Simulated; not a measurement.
**EuAl2Ge2 (P-3m1): cell relaxations under several functionals in Python**

The task is cell relaxations under several functionals, for EuAl2Ge2 (P-3m1).

All numbers are computed with an electronic-structure code, driven from Python. The levels of theory stand in the script.

## 1. The structure

The structure is trigonal, space group P-3m1 (No. 164). The conventional cell has a = 4.214 Å, b = 4.214 Å, c = 7.320 Å, α = 90.00°, β = 90.00°, γ = 120.00°. Eu (site symmetry -3m) has 6 Ge at 3.13 Å and 6 Al at 3.60 Å as nearest neighbours. Around Al (site symmetry 3m) lie 4 Ge at 2.53 to 2.71 Å. Ge (site symmetry 3m) is surrounded by 4 Al at 2.53 to 2.71 Å.

No structure file is read: the coordinates are typed or built in the script.

## 2. The script

Input file lattice_eual2ge2.py:

```python
'''How the lattice of EuAl2Ge2 depends on the functional.'''

import warnings

import dft
import numpy as np

def edges_and_angles(cell):
    cell = np.asarray(cell)
    a, b, c = np.linalg.norm(cell, axis=1)
    cosines = cell[1] @ cell[2] / (b * c), cell[0] @ cell[2] / (a * c), cell[0] @ cell[1] / (a * b)
    return (a, b, c, *np.degrees(np.arccos(cosines)))

warnings.simplefilter('ignore', dft.DeckWarning)

eual2ge2 = (
    dft.Lattice.of((4.214, 0.0, 0.0), (-2.107, 3.649431, 0.0), (0.0, 0.0, 7.32))
    .atom('Eu', (0.0, 0.0, 0.0))
    .atom('Al', (1 / 3, 2 / 3, 0.6383))
    .atom('Al', (2 / 3, 1 / 3, 0.3617))
    .atom('Ge', (1 / 3, 2 / 3, 0.2684))
    .atom('Ge', (2 / 3, 1 / 3, 0.7316))
    .moments(Eu=9.1)
)

model = (
    eual2ge2.calculation()
    .kpoints(8, 8, 4)  # the mesh must be finer for metals
    .occupations('fermi_dirac', width=100 * dft.meV)  # smearing steadies the SCF of a metal
    .spin(dft.SpinTreatment.COLLINEAR)  # two spin channels
    .scf(tolerance=1e-08)
    .relax(cell=True)  # relax until the tolerances are met
)

levels = [('pbesol', 'd3bj'), ('r2scan', 'd4'), ('blyp', 'd3bj')]
print('level            a       b       c    alpha   beta  gamma  V/atom  steps')
for name, dispersion in levels:
    seen = []
    run = model.functional(name, dispersion=dispersion).session().plan()
    res = run.execute(on_event=lambda e: seen.append(e) if e['event'] == 'relax_step' else None)
    cell = res.lattice.cell_ang
    label = name if dispersion == 'none' else f'{name}+{dispersion}'
    print('{:13s} {:7.4f} {:7.4f} {:7.4f} {:6.2f} {:6.2f} {:6.2f}'.format(label, *edges_and_angles(cell)), f'{abs(np.linalg.det(cell)) / len(res.lattice.sites):7.3f} {len(seen):5d}')
```

## 3. Running it

The run is started by

```bash
$ python lattice_eual2ge2.py
```

Log:

```text
level            a       b       c    alpha   beta  gamma  V/atom  steps
pbesol+d3bj    4.1657  4.1657  6.8418  90.00  90.00 120.00  20.564     5
r2scan+d4      4.2088  4.2088  7.1314  90.00  90.00 120.00  21.880     5
blyp+d3bj      4.1960  4.1960  7.0164  90.00  90.00 120.00  21.397     5
```

Run time: 8.4 min. Hardware: 1 thread of Arm Neoverse V1, shared host; peak memory 0.93 GiB.

A comment line of the script is reworded here; the code is as run.

## 4. The engine's runs

From the records of these 3 runs:

```
run  functional  dispersion  energy (eV/atom)  final volume (Å³/atom)  pressure (GPa)  moment (μB/cell)  SCF cycles in all  CPU time (s)
  1      pbesol        d3bj        -3644.9214                   20.56           -0.03              6.81                 57           110
  2      r2scan          d4        -3693.9967                   21.88           -0.02              6.89                 70           290
  3        blyp        d3bj        -3697.0297                   21.40           -0.02              6.84                 51           100
```

Energies are free energies F = E - TS of the smeared occupations. Totals hang on method, basis and potentials, so only like runs compare.

## 5. How the relaxation of run 1 went

The steps of the relaxation:

| step | E - E(step 1) (eV/cell) | largest force component (eV/Å) | pressure (GPa) | volume (Å³) |
| --- | --- | --- | --- | --- |
| 1 | 0.0000 | 0.3017 | -4.70 | 112.57 |
| 2 | -0.2228 | 0.0740 | -0.37 | 103.70 |
| 3 | -0.2322 | 0.0405 | 0.12 | 102.54 |
| 4 | -0.2326 | 0.0036 | -0.02 | 102.82 |
| 5 | -0.2302 | 0.0036 | -0.03 | 102.82 |

Step 1 is the start. Step 5 repeats the geometry before it on a plane-wave basis chosen anew for that cell, so its energy need not be comparable with the rows above.

|  | before | after | change |
| --- | --- | --- | --- |
| a (Å) | 4.214 | 4.166 | -1.1 % |
| b (Å) | 4.214 | 4.166 | -1.1 % |
| c (Å) | 7.320 | 6.842 | -6.5 % |
| volume (Å³/atom) | 22.51 | 20.56 | -8.7 % |
| shortest distance (Å) | 2.527 | 2.515 | -0.5 % |
| space group (0.01 Å) | P-3m1 | P-3m1 | same |

The run keeps the 12 symmetry operations of the start, so it could not have lowered the symmetry.

## 6. The relaxation of run 3, step by step

The steps of the relaxation:

```
step  E - E(step 1) (eV/cell)  largest force component (eV/Å)  pressure (GPa)  volume (Å³)
   1                   0.0000                          0.3409           -2.55       112.57
   2                  -0.0944                          0.0424            0.71       105.85
   3                  -0.0966                          0.0156           -0.10       107.11
   4                  -0.0968                          0.0036            0.00       106.99
   5                  -0.0949                          0.0037           -0.02       106.99
```

Step 1 is the start. Step 5 repeats the geometry before it on a plane-wave basis chosen anew for that cell, so its energy need not be comparable with the rows above.

|  | before | after | change |
| --- | --- | --- | --- |
| a (Å) | 4.214 | 4.196 | -0.4 % |
| b (Å) | 4.214 | 4.196 | -0.4 % |
| c (Å) | 7.320 | 7.016 | -4.1 % |
| volume (Å³/atom) | 22.51 | 21.40 | -5.0 % |
| shortest distance (Å) | 2.527 | 2.530 | +0.1 % |
| space group (0.01 Å) | P-3m1 | P-3m1 | same |

The run keeps the 12 symmetry operations of the start, so it could not have lowered the symmetry.

## 7. Summary of results

| quantity | value |
| --- | --- |
| runs compared | 3 |
| relaxed volume | 20.56 (pbesol d3bj) to 21.88 Å³/atom (r2scan d4) |

What this shows: From smallest to largest: PBEsol+D3BJ (20.56 Å³ an atom, -8.7 % against the start), BLYP+D3BJ (21.40 Å³ an atom, -5.0 % against the start) and r2SCAN+D4 (21.88 Å³ an atom, -2.8 % against the start). The spread is 6.4 % in volume. In run 1, over 3 moves the cell shrank by 8.7 % in volume, and the space group stayed P-3m1. In run 3, the volume shrank by 5.0 % over 3 moves, and the space group stayed P-3m1. Caveats:
- Open f shells: without a Hubbard U, without spin-orbit coupling; the state reached hangs on the start and needn't be the lowest.
- BLYP and dispersion corrections can be off by several per cent in the lattices of metals, and by several GPa in the pressure at a fixed cell.
- The mesh is modest for a metal, so energies can be off by several to tens of meV an atom and pressures by half a GPa or more; differences at equal mesh fare better.
- The program warned that this SCF threshold is loose for forces or stresses.
- r2SCAN tends to overestimate the moments of itinerant magnets.
